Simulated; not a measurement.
# C3H12GeSi: a spread of methods and bases

How do the results and run time of C3H12GeSi respond when the settings are drawn wide?

Computed with an electronic-structure code, Gaussian basis. Level: the settings change from run to run.

## (1) The relaxed structure

An earlier PBE0-D4 in a triple-zeta def2 set relaxation fixed the geometry.

17 atoms, charge 0, spin multiplicity 1.

Atoms are counted from 1 here; the program's logs count them from 0.

Bond lengths: C1–Si2 1.876 Å, C1–H6 1.093 Å, C1–H7 1.094 Å, C1–H8 1.093 Å, Si2–C3 1.877 Å, Si2–C4 1.877 Å, Si2–Ge5 2.387 Å, C3–H9 1.093 Å, C3–H10 1.093 Å, C3–H11 1.094 Å, C4–H12 1.093 Å, C4–H13 1.094 Å, C4–H14 1.093 Å, Ge5–H15 1.543 Å, Ge5–H16 1.543 Å, Ge5–H17 1.543 Å. Angles: Si2–C1–H6 111.3°, Si2–C1–H7 110.4°, Si2–C1–H8 111.3°, H6–C1–H7 107.9°, H6–C1–H8 107.9°, H7–C1–H8 107.9°, C1–Si2–C3 110.0°, C1–Si2–C4 110.0°, C1–Si2–Ge5 109.0°, C3–Si2–C4 110.0°, C3–Si2–Ge5 109.0°, C4–Si2–Ge5 109.0°, Si2–C3–H9 111.3°, Si2–C3–H10 111.3°, Si2–C3–H11 110.4°, H9–C3–H10 107.9°, H9–C3–H11 107.9°, H10–C3–H11 107.9° and more.

## (2) wB97X/def2-mTZVPP

Options: the search for lower states set to light.

in.yaml reads:

```yaml
crystal:
  periodic: [false, false, false]
  atoms:
    - {symbol: C, position_ang: [-0.799053, 0.338840, -1.728375]}
    - {symbol: Si, position_ang: [0.079217, -0.069197, -0.121096]}
    - {symbol: C, position_ang: [1.830651, 0.603387, -0.159182]}
    - {symbol: C, position_ang: [0.111777, -1.927515, 0.137496]}
    - {symbol: Ge, position_ang: [-1.101752, 0.945131, 1.687823]}
    - {symbol: H, position_ang: [-0.837687, 1.417889, -1.896062]}
    - {symbol: H, position_ang: [-0.275588, -0.114773, -2.575373]}
    - {symbol: H, position_ang: [-1.824698, -0.038008, -1.726361]}
    - {symbol: H, position_ang: [2.359472, 0.384306, 0.771581]}
    - {symbol: H, position_ang: [1.836044, 1.686707, -0.301887]}
    - {symbol: H, position_ang: [2.395256, 0.152904, -0.981046]}
    - {symbol: H, position_ang: [-0.899229, -2.340730, 0.170508]}
    - {symbol: H, position_ang: [0.649106, -2.417656, -0.679950]}
    - {symbol: H, position_ang: [0.612413, -2.188713, 1.072966]}
    - {symbol: H, position_ang: [-1.172853, 2.478858, 1.538438]}
    - {symbol: H, position_ang: [-2.553754, 0.433481, 1.785569]}
    - {symbol: H, position_ang: [-0.428524, 0.654587, 3.045054]}
basis:
  gaussian: {orbitals: def2-mTZVPP}
hamiltonian: {xc: {name: wB97X}}
scf: {lower_state_search: light}
output: {forces: true}
```

Started as:

```console
$ dft run in.yaml --threads 4 --pin off --events-out ev --progress --plain --max-ram 11315MiB
```

The log of the run, cut to the lines that bear on the results:

```text
Functional definition: wB97X
  name "wB97X"
  cite "Chai & Head-Gordon, J. Chem. Phys. 128, 084106 (2008) doi:10.1063/1.2834918"
  cite "Becke, J. Chem. Phys. 107, 8554 (1997) doi:10.1063/1.475007"
[...]
  # The coefficients of nought are those of the uniform gas.
[...]
      + exact_x_lr(omega)
[...]
      + integral(e_c_pw_opposite_spin*poly(b97_u_opposite, 1, cos1, cos2, cos3, cos4))
1708 factors; integrals over basis functions are off by at most 1.1e-3 eV
451 factors; integrals over basis functions are off by at most 4.3e-6 eV
[...]
mean field -67705.27417008 eV, -2488.1229334672 hartree, gradient 2.7e-5 eV, S^2 0.000000; 0 other end points of the search recorded, 0 dependent functions left out
[...]
reference -67705.27413305 eV, -2488.1229321066 hartree; 38, 38 occupied and 142, 142 virtual orbitals, 1708 factors
Total energy: -67705.27413305 eV, -2488.1229321066 hartree
Atom 0 at    -0.799053     0.338840    -1.728375 Å, force     0.010430    -0.012417    -0.045278 eV/Å
Atom 1 at     0.079217    -0.069197    -0.121096 Å, force    -0.076288     0.064003     0.112814 eV/Å
Atom 2 at     1.830651     0.603387    -0.159182 Å, force     0.035541    -0.008728    -0.027832 eV/Å
Atom 3 at     0.111777    -1.927515     0.137496 Å, force     0.019045    -0.034428    -0.025569 eV/Å
Atom 4 at    -1.101752     0.945131     1.687823 Å, force    -0.055782     0.049727     0.089984 eV/Å
Atom 5 at    -0.837687     1.417889    -1.896062 Å, force    -0.007349     0.005541    -0.014994 eV/Å
Atom 6 at    -0.275588    -0.114773    -2.575373 Å, force    -0.019818     0.011428    -0.016203 eV/Å
Atom 7 at    -1.824698    -0.038008    -1.726361 Å, force    -0.009465     0.002571    -0.014515 eV/Å
Atom 8 at     2.359472     0.384306     0.771581 Å, force     0.017088     0.005229     0.000957 eV/Å
Atom 9 at     1.836044     1.686707    -0.301887 Å, force     0.015971     0.007764    -0.001290 eV/Å
Atom 10 at     2.395256     0.152904    -0.981046 Å, force     0.020657     0.015288     0.008355 eV/Å
Atom 11 at    -0.899229    -2.340730     0.170508 Å, force    -0.001333    -0.017533     0.001722 eV/Å
Atom 12 at     0.649106    -2.417656    -0.679950 Å, force    -0.005390    -0.023538     0.013008 eV/Å
Atom 13 at     0.612413    -2.188713     1.072966 Å, force     0.001665    -0.017340     0.003703 eV/Å
Atom 14 at    -1.172853     2.478858     1.538438 Å, force     0.006560    -0.089026     0.004853 eV/Å
Atom 15 at    -2.553754     0.433481     1.785569 Å, force     0.085169     0.026468    -0.010153 eV/Å
Atom 16 at    -0.428524     0.654587     3.045054 Å, force    -0.036699     0.014992    -0.079564 eV/Å
Dipole moment:     0.143105    -0.123059    -0.219547 e Å
```

Run time: 6 s. Hardware: 4 threads of Intel Xeon Platinum 8488C, shared host.

Largest force 0.150 eV/Å, dipole 1.39 D.

## (3) r2SCAN50/aug-cc-pVDZ

Options: unrestricted orbitals, D3(BJ) with three-body dispersion, the search for lower states set to full.

in.yaml, as its differences from that of step 2:

```diff
@@ -21,5 +21,6 @@
 basis:
-  gaussian: {orbitals: def2-mTZVPP}
-hamiltonian: {xc: {name: wB97X}}
-scf: {lower_state_search: light}
+  gaussian: {orbitals: aug-cc-pVDZ}
+magnetization: {spin_polarized: true, initial_magnetization: 0}
+hamiltonian: {xc: {name: r2SCAN50}, dispersion: d3bjatm}
+scf: {lower_state_search: full}
 output: {forces: true}
```

The command is unchanged.

The log of the run, cut to the lines that bear on the results:

```text
Functional definition: r2SCAN50
  name "r2SCAN50"
  cite "Bursch, Neugebauer, Ehlert & Grimme, J. Chem. Phys. 156, 134105 (2022) doi:10.1063/5.0086040"
  cite "Furness, Kaplan, Ning, Perdew & Sun, J. Phys. Chem. Lett. 11, 8208 (2020) doi:10.1021/acs.jpclett.0c02405"
  cite "Furness, Kaplan, Ning, Perdew & Sun, J. Phys. Chem. Lett. 11, 9248 (2020) doi:10.1021/acs.jpclett.0c03077"
  parent r2scan
[...]
2406 factors; integrals over basis functions are off by at most 1.2e-3 eV
[...]
mean field -67698.62129821 eV, -2487.8784449355 hartree, gradient 3.7e-5 eV, S^2 0.000000; 0 other end points of the search recorded, 0 dependent functions left out
[...]
reference -67698.62132657 eV, -2487.8784459776 hartree; 38, 38 occupied and 202, 202 virtual orbitals, 2406 factors
Total energy: -67698.78225293 eV, -2487.8843599126 hartree
[...]
Atom 7 at    -1.824698    -0.038008    -1.726361 Å, force     0.077782     0.028311    -0.005668 eV/Å
Atom 8 at     2.359472     0.384306     0.771581 Å, force    -0.034811     0.016751    -0.073449 eV/Å
Atom 9 at     1.836044     1.686707    -0.301887 Å, force     0.004954    -0.082417     0.008413 eV/Å
Atom 10 at     2.395256     0.152904    -0.981046 Å, force    -0.035370     0.039912     0.065532 eV/Å
Atom 11 at    -0.899229    -2.340730     0.170508 Å, force     0.078667     0.026258    -0.004325 eV/Å
Atom 12 at     0.649106    -2.417656    -0.679950 Å, force    -0.042838     0.028362     0.067014 eV/Å
Atom 13 at     0.612413    -2.188713     1.072966 Å, force    -0.036431     0.014535    -0.073038 eV/Å
Atom 14 at    -1.172853     2.478858     1.538438 Å, force     0.011429    -0.171936     0.011192 eV/Å
Atom 15 at    -2.553754     0.433481     1.785569 Å, force     0.163871     0.052930    -0.017045 eV/Å
Atom 16 at    -0.428524     0.654587     3.045054 Å, force    -0.071552     0.029567    -0.153724 eV/Å
Dipole moment:     0.151808    -0.130558    -0.232933 e Å
```

Run time: 15 s. Hardware: 4 threads of Intel Xeon Platinum 8488C, shared host; peak memory 1.4 GiB.

Largest force 0.173 eV/Å, dipole 1.48 D, ⟨S²⟩ 0.000.

## (4) wB97X-V/STO-3G

This run has charge +1, multiplicity 2, atoms shaken by 0.08 Å, density fitting with def2-universal-jkfit, relativity set to scalar.

in.yaml reads:

```yaml
crystal:
  periodic: [false, false, false]
  atoms:
    - {symbol: C, position_ang: [-0.720238, 0.331414, -1.685787]}
    - {symbol: Si, position_ang: [-0.015207, -0.119734, -0.307875]}
    - {symbol: C, position_ang: [1.779361, 0.509622, -0.070225]}
    - {symbol: C, position_ang: [0.199538, -1.979134, 0.060716]}
    - {symbol: Ge, position_ang: [-0.972941, 0.981246, 1.600632]}
    - {symbol: H, position_ang: [-0.942245, 1.349339, -1.817231]}
    - {symbol: H, position_ang: [-0.374149, -0.248383, -2.449857]}
    - {symbol: H, position_ang: [-1.769213, -0.033897, -1.808956]}
    - {symbol: H, position_ang: [2.270162, 0.318461, 0.884194]}
    - {symbol: H, position_ang: [1.821517, 1.670944, -0.397305]}
    - {symbol: H, position_ang: [2.375813, 0.143499, -1.074026]}
    - {symbol: H, position_ang: [-0.910564, -2.260051, 0.149172]}
    - {symbol: H, position_ang: [0.620169, -2.358704, -0.780179]}
    - {symbol: H, position_ang: [0.546454, -2.174118, 0.978235]}
    - {symbol: H, position_ang: [-1.202512, 2.497287, 1.480538]}
    - {symbol: H, position_ang: [-2.493957, 0.419792, 1.823711]}
    - {symbol: H, position_ang: [-0.471508, 0.665877, 3.110014]}
basis:
  gaussian: {orbitals: STO-3G, fitting: {mean_field: def2-universal-jkfit}}
total_charge: 1
magnetization: {spin_polarized: true, initial_magnetization: 1}
hamiltonian: {xc: {name: wB97X-V}, pseudopotentials: {relativity: scalar}}
output: {forces: true}
```

Same command.

The log of the run, cut to the lines that bear on the results:

```text
Functional definition: wB97X-V
  name "wB97X-V"
  cite "Mardirossian & Head-Gordon, Phys. Chem. Chem. Phys. 16, 9904 (2014) doi:10.1039/C3CP54374A"
  cite "Becke, J. Chem. Phys. 107, 8554 (1997) doi:10.1063/1.475007"
  cite "Vydrov & Van Voorhis, J. Chem. Phys. 133, 244103 (2010) doi:10.1063/1.3521275"
[...]
      + integral(e_c_pw_opposite_spin*poly(b97_u_opposite, cos0, cos1)) + vv10(b, c)
835 factors; integrals over basis functions are off by at most 1.6e-2 eV
835 factors; integrals over basis functions are off by at most 3.1e-7 eV
[...]
mean field -67376.98220336 eV, -2476.0584262145 hartree, gradient 2.9e-6 eV, S^2 0.755722; 6 other end points of the search recorded, 0 dependent functions left out
[...]
reference -67376.98220182 eV, -2476.0584261579 hartree; 38, 37 occupied and 16, 17 virtual orbitals, 835 factors
Total energy: -67376.98220182 eV, -2476.0584261579 hartree
[...]
Atom 7 at    -1.769213    -0.033897    -1.808956 Å, force     0.301191    -0.161531     1.037366 eV/Å
Atom 8 at     2.270162     0.318461     0.884194 Å, force     0.244774    -0.210900     0.062639 eV/Å
Atom 9 at     1.821517     1.670944    -0.397305 Å, force    -0.206684    -2.805035     1.931168 eV/Å
Atom 10 at     2.375813     0.143499    -1.074026 Å, force    -1.699364    -0.208256     3.237074 eV/Å
Atom 11 at    -0.910564    -2.260051     0.149172 Å, force     1.841416    -0.576206    -0.650736 eV/Å
Atom 12 at     0.620169    -2.358704    -0.780179 Å, force     1.981879    -2.391261    -2.862191 eV/Å
Atom 13 at     0.546454    -2.174118     0.978235 Å, force     2.833365    -1.039071     4.134092 eV/Å
Atom 14 at    -1.202512     2.497287     1.480538 Å, force     0.843475    -1.889512    -0.225254 eV/Å
Atom 15 at    -2.493957     0.419792     1.823711 Å, force     2.835643     0.450810    -1.159943 eV/Å
Atom 16 at    -0.471508     0.665877     3.110014 Å, force    -0.286579     0.551138    -2.917024 eV/Å
Dipole moment:    -0.020798     0.036026    -0.224906 e Å
```

Wall time 12 s (4 threads of Intel Xeon Platinum 8488C, shared host).

Largest force 11.196 eV/Å, ⟨S²⟩ 0.756.

## (5) PBE-QIDH/x2c-TZVPPall

Set apart from the defaults: unrestricted orbitals, relativity set to none, high accuracy.

in.yaml reads:

```yaml
crystal:
  periodic: [false, false, false]
  atoms:
    - {symbol: C, position_ang: [-0.799053, 0.338840, -1.728375]}
    - {symbol: Si, position_ang: [0.079217, -0.069197, -0.121096]}
    - {symbol: C, position_ang: [1.830651, 0.603387, -0.159182]}
    - {symbol: C, position_ang: [0.111777, -1.927515, 0.137496]}
    - {symbol: Ge, position_ang: [-1.101752, 0.945131, 1.687823]}
    - {symbol: H, position_ang: [-0.837687, 1.417889, -1.896062]}
    - {symbol: H, position_ang: [-0.275588, -0.114773, -2.575373]}
    - {symbol: H, position_ang: [-1.824698, -0.038008, -1.726361]}
    - {symbol: H, position_ang: [2.359472, 0.384306, 0.771581]}
    - {symbol: H, position_ang: [1.836044, 1.686707, -0.301887]}
    - {symbol: H, position_ang: [2.395256, 0.152904, -0.981046]}
    - {symbol: H, position_ang: [-0.899229, -2.340730, 0.170508]}
    - {symbol: H, position_ang: [0.649106, -2.417656, -0.679950]}
    - {symbol: H, position_ang: [0.612413, -2.188713, 1.072966]}
    - {symbol: H, position_ang: [-1.172853, 2.478858, 1.538438]}
    - {symbol: H, position_ang: [-2.553754, 0.433481, 1.785569]}
    - {symbol: H, position_ang: [-0.428524, 0.654587, 3.045054]}
basis:
  gaussian: {orbitals: x2c-TZVPPall}
magnetization: {spin_polarized: true, initial_magnetization: 0}
hamiltonian: {xc: {name: PBE-QIDH}, pseudopotentials: {relativity: none}}
accuracy: high
output: {forces: true}
```

Same command.

The log of the run, cut to the lines that bear on the results:

```text
Functional definition: PBE-QIDH
  name "PBE-QIDH"
  cite "Brémond, Sancho-García, Pérez-Jiménez & Adamo, J. Chem. Phys. 141, 031101 (2014) doi:10.1063/1.4890314"
  cite "Perdew, Burke & Ernzerhof, Phys. Rev. Lett. 77, 3865 (1996) doi:10.1103/PhysRevLett.77.3865"
[...]
6274 factors; integrals over basis functions are off by at most 2.9e-8 eV
[...]
mean field -67407.61241743 eV, -2477.1840658197 hartree, gradient 6.0e-8 eV, S^2 0.000000; 0 other end points of the search recorded, 0 dependent functions left out
17 core orbitals not correlated: weight in the atoms' cores, before any rotation towards them, 1.000 or more for the frozen orbitals, at most 0.000 for the correlated occupied ones
reference -67407.61241898 eV, -2477.1840658768 hartree; 21, 21 occupied and 313, 313 virtual orbitals, 6274 factors
second order -28.55234831 eV of doubles, -0.00000000 eV of singles
[...]
WARN: the results are in doubt because the basis set is contracted for relativity, which is off
[...]
Atom 7 at    -1.824698    -0.038008    -1.726361 Å, force     0.163788     0.057470     0.003367 eV/Å
Atom 8 at     2.359472     0.384306     0.771581 Å, force    -0.086789     0.031995    -0.146809 eV/Å
Atom 9 at     1.836044     1.686707    -0.301887 Å, force    -0.004821    -0.172196     0.021505 eV/Å
Atom 10 at     2.395256     0.152904    -0.981046 Å, force    -0.092349     0.072013     0.132242 eV/Å
Atom 11 at    -0.899229    -2.340730     0.170508 Å, force     0.159086     0.069292    -0.006797 eV/Å
Atom 12 at     0.649106    -2.417656    -0.679950 Å, force    -0.086516     0.080021     0.131447 eV/Å
Atom 13 at     0.612413    -2.188713     1.072966 Å, force    -0.077875     0.045317    -0.148234 eV/Å
Atom 14 at    -1.172853     2.478858     1.538438 Å, force     0.046919    -0.489692     0.007172 eV/Å
Atom 15 at    -2.553754     0.433481     1.785569 Å, force     0.468711     0.134170    -0.069252 eV/Å
Atom 16 at    -0.428524     0.654587     3.045054 Å, force    -0.181291     0.067636    -0.451657 eV/Å
Dipole moment:     0.151012    -0.129873    -0.231716 e Å
In doubt: the basis set is contracted for relativity, which is off
```

Wall time 3.1 min (4 threads of Intel Xeon Platinum 8488C, shared host); peak memory 5.4 GiB.

Largest force 0.547 eV/Å, dipole 1.47 D, ⟨S²⟩ 0.000. The log holds a warning on this run.

## (6) r2SCAN0/def2-TZVPP

This run has atoms shaken by 0.03 Å, high accuracy.

in.yaml reads:

```yaml
crystal:
  periodic: [false, false, false]
  atoms:
    - {symbol: C, position_ang: [-0.740189, 0.324022, -1.727103]}
    - {symbol: Si, position_ang: [0.014674, -0.064594, -0.098619]}
    - {symbol: C, position_ang: [1.826045, 0.634819, -0.134639]}
    - {symbol: C, position_ang: [0.098347, -1.910175, 0.089050]}
    - {symbol: Ge, position_ang: [-1.101176, 0.990177, 1.740889]}
    - {symbol: H, position_ang: [-0.868008, 1.369309, -1.906267]}
    - {symbol: H, position_ang: [-0.273415, -0.087735, -2.561780]}
    - {symbol: H, position_ang: [-1.850935, -0.051372, -1.731273]}
    - {symbol: H, position_ang: [2.401144, 0.378747, 0.770362]}
    - {symbol: H, position_ang: [1.856592, 1.687697, -0.249669]}
    - {symbol: H, position_ang: [2.408192, 0.137796, -1.058654]}
    - {symbol: H, position_ang: [-0.905585, -2.337472, 0.144219]}
    - {symbol: H, position_ang: [0.699953, -2.409280, -0.671633]}
    - {symbol: H, position_ang: [0.686941, -2.179720, 1.068721]}
    - {symbol: H, position_ang: [-1.166870, 2.476434, 1.591848]}
    - {symbol: H, position_ang: [-2.569829, 0.453311, 1.801761]}
    - {symbol: H, position_ang: [-0.454825, 0.631903, 3.065996]}
basis:
  gaussian: {orbitals: def2-TZVPP}
hamiltonian: {xc: {name: r2SCAN0}}
accuracy: high
output: {forces: true}
```

Same command.

The log of the run, cut to the lines that bear on the results:

```text
Functional definition: r2SCAN0
  name "r2SCAN0"
  cite "Bursch, Neugebauer, Ehlert & Grimme, J. Chem. Phys. 156, 134105 (2022) doi:10.1063/5.0086040"
  cite "Furness, Kaplan, Ning, Perdew & Sun, J. Phys. Chem. Lett. 11, 8208 (2020) doi:10.1021/acs.jpclett.0c02405"
  cite "Furness, Kaplan, Ning, Perdew & Sun, J. Phys. Chem. Lett. 11, 9248 (2020) doi:10.1021/acs.jpclett.0c03077"
  parent r2scan
[...]
6260 factors; integrals over basis functions are off by at most 5.7e-8 eV
[...]
mean field -67700.93554054 eV, -2487.9634917726 hartree, gradient 2.5e-8 eV, S^2 0.000000; 0 other end points of the search recorded, 0 dependent functions left out
[...]
reference -67700.93554149 eV, -2487.9634918074 hartree; 38, 38 occupied and 313, 313 virtual orbitals, 6260 factors
Total energy: -67700.93554149 eV, -2487.9634918074 hartree
[...]
Atom 7 at    -1.850935    -0.051372    -1.731273 Å, force     2.027288     0.433438    -0.027900 eV/Å
Atom 8 at     2.401144     0.378747     0.770362 Å, force    -0.292511     0.044992    -0.386691 eV/Å
Atom 9 at     1.856592     1.687697    -0.249669 Å, force     0.003104     0.975566    -0.224314 eV/Å
Atom 10 at     2.408192     0.137796    -1.058654 Å, force    -1.317637     1.166736     2.052155 eV/Å
Atom 11 at    -0.905585    -2.337472     0.144219 Å, force     0.302518    -0.155482    -0.001535 eV/Å
Atom 12 at     0.699953    -2.409280    -0.671633 Å, force    -0.335758     0.198949    -0.251390 eV/Å
Atom 13 at     0.686941    -2.179720     1.068721 Å, force    -1.393650     0.535390    -1.631982 eV/Å
Atom 14 at    -1.166870     2.476434     1.591848 Å, force     0.006375     0.638846    -0.029557 eV/Å
Atom 15 at    -2.569829     0.453311     1.801761 Å, force     0.401855     0.232553     0.049295 eV/Å
Atom 16 at    -0.454825     0.631903     3.065996 Å, force     0.140526     0.004207     0.192460 eV/Å
Dipole moment:     0.075931    -0.088390    -0.185194 e Å
```

Run time: 48 s. Hardware: 4 threads of Intel Xeon Platinum 8488C, shared host; peak memory 4.4 GiB.

Largest force 3.850 eV/Å, dipole 1.05 D.

## (7) B2PLYP/cc-pVTZ

in.yaml reads:

```yaml
crystal:
  periodic: [false, false, false]
  atoms:
    - {symbol: C, position_ang: [-0.799053, 0.338840, -1.728375]}
    - {symbol: Si, position_ang: [0.079217, -0.069197, -0.121096]}
    - {symbol: C, position_ang: [1.830651, 0.603387, -0.159182]}
    - {symbol: C, position_ang: [0.111777, -1.927515, 0.137496]}
    - {symbol: Ge, position_ang: [-1.101752, 0.945131, 1.687823]}
    - {symbol: H, position_ang: [-0.837687, 1.417889, -1.896062]}
    - {symbol: H, position_ang: [-0.275588, -0.114773, -2.575373]}
    - {symbol: H, position_ang: [-1.824698, -0.038008, -1.726361]}
    - {symbol: H, position_ang: [2.359472, 0.384306, 0.771581]}
    - {symbol: H, position_ang: [1.836044, 1.686707, -0.301887]}
    - {symbol: H, position_ang: [2.395256, 0.152904, -0.981046]}
    - {symbol: H, position_ang: [-0.899229, -2.340730, 0.170508]}
    - {symbol: H, position_ang: [0.649106, -2.417656, -0.679950]}
    - {symbol: H, position_ang: [0.612413, -2.188713, 1.072966]}
    - {symbol: H, position_ang: [-1.172853, 2.478858, 1.538438]}
    - {symbol: H, position_ang: [-2.553754, 0.433481, 1.785569]}
    - {symbol: H, position_ang: [-0.428524, 0.654587, 3.045054]}
basis:
  gaussian: {orbitals: cc-pVTZ}
hamiltonian: {xc: {name: B2PLYP}}
output: {forces: true}
```

Launched as before.

The log of the run, cut to the lines that bear on the results:

```text
Functional definition: B2PLYP
  name "B2PLYP"
  cite "Grimme, J. Chem. Phys. 124, 034108 (2006) doi:10.1063/1.2148954"
  cite "Becke, Phys. Rev. A 38, 3098 (1988) doi:10.1103/PhysRevA.38.3098"
  cite "Lee, Yang & Parr, Phys. Rev. B 37, 785 (1988) doi:10.1103/PhysRevB.37.785"
[...]
1882 factors; integrals over basis functions are off by at most 1.3e-3 eV
[...]
mean field -67681.31893211 eV, -2487.2425947092 hartree, gradient 2.5e-6 eV, S^2 0.000000; 0 other end points of the search recorded, 0 dependent functions left out
17 core orbitals not correlated: weight in the atoms' cores, before any rotation towards them, 1.000 or more for the frozen orbitals, at most 0.000 for the correlated occupied ones
reference -67681.31914753 eV, -2487.2426026258 hartree; 21, 21 occupied and 297, 297 virtual orbitals, 1882 factors
second order -29.05763136 eV of doubles, -0.00000000 eV of singles
[...]
Atom 7 at    -1.824698    -0.038008    -1.726361 Å, force     0.085514     0.037310    -0.017685 eV/Å
Atom 8 at     2.359472     0.384306     0.771581 Å, force    -0.029194     0.025551    -0.086761 eV/Å
Atom 9 at     1.836044     1.686707    -0.301887 Å, force     0.018221    -0.092686     0.010776 eV/Å
Atom 10 at     2.395256     0.152904    -0.981046 Å, force    -0.029897     0.048636     0.073485 eV/Å
Atom 11 at    -0.899229    -2.340730     0.170508 Å, force     0.093346     0.018063    -0.002192 eV/Å
Atom 12 at     0.649106    -2.417656    -0.679950 Å, force    -0.047960     0.021490     0.076795 eV/Å
Atom 13 at     0.612413    -2.188713     1.072966 Å, force    -0.043867     0.004116    -0.084104 eV/Å
Atom 14 at    -1.172853     2.478858     1.538438 Å, force     0.001128    -0.126328     0.020537 eV/Å
Atom 15 at    -2.553754     0.433481     1.785569 Å, force     0.119079     0.047504    -0.001506 eV/Å
Atom 16 at    -0.428524     0.654587     3.045054 Å, force    -0.063314     0.029646    -0.106859 eV/Å
Dipole moment:     0.152170    -0.130871    -0.233499 e Å
```

It took 24 s on 4 threads of Intel Xeon Platinum 8488C, shared host; peak memory 1.4 GiB.

Largest force 0.254 eV/Å, dipole 1.48 D.

(Continued in part 2 of 2.)
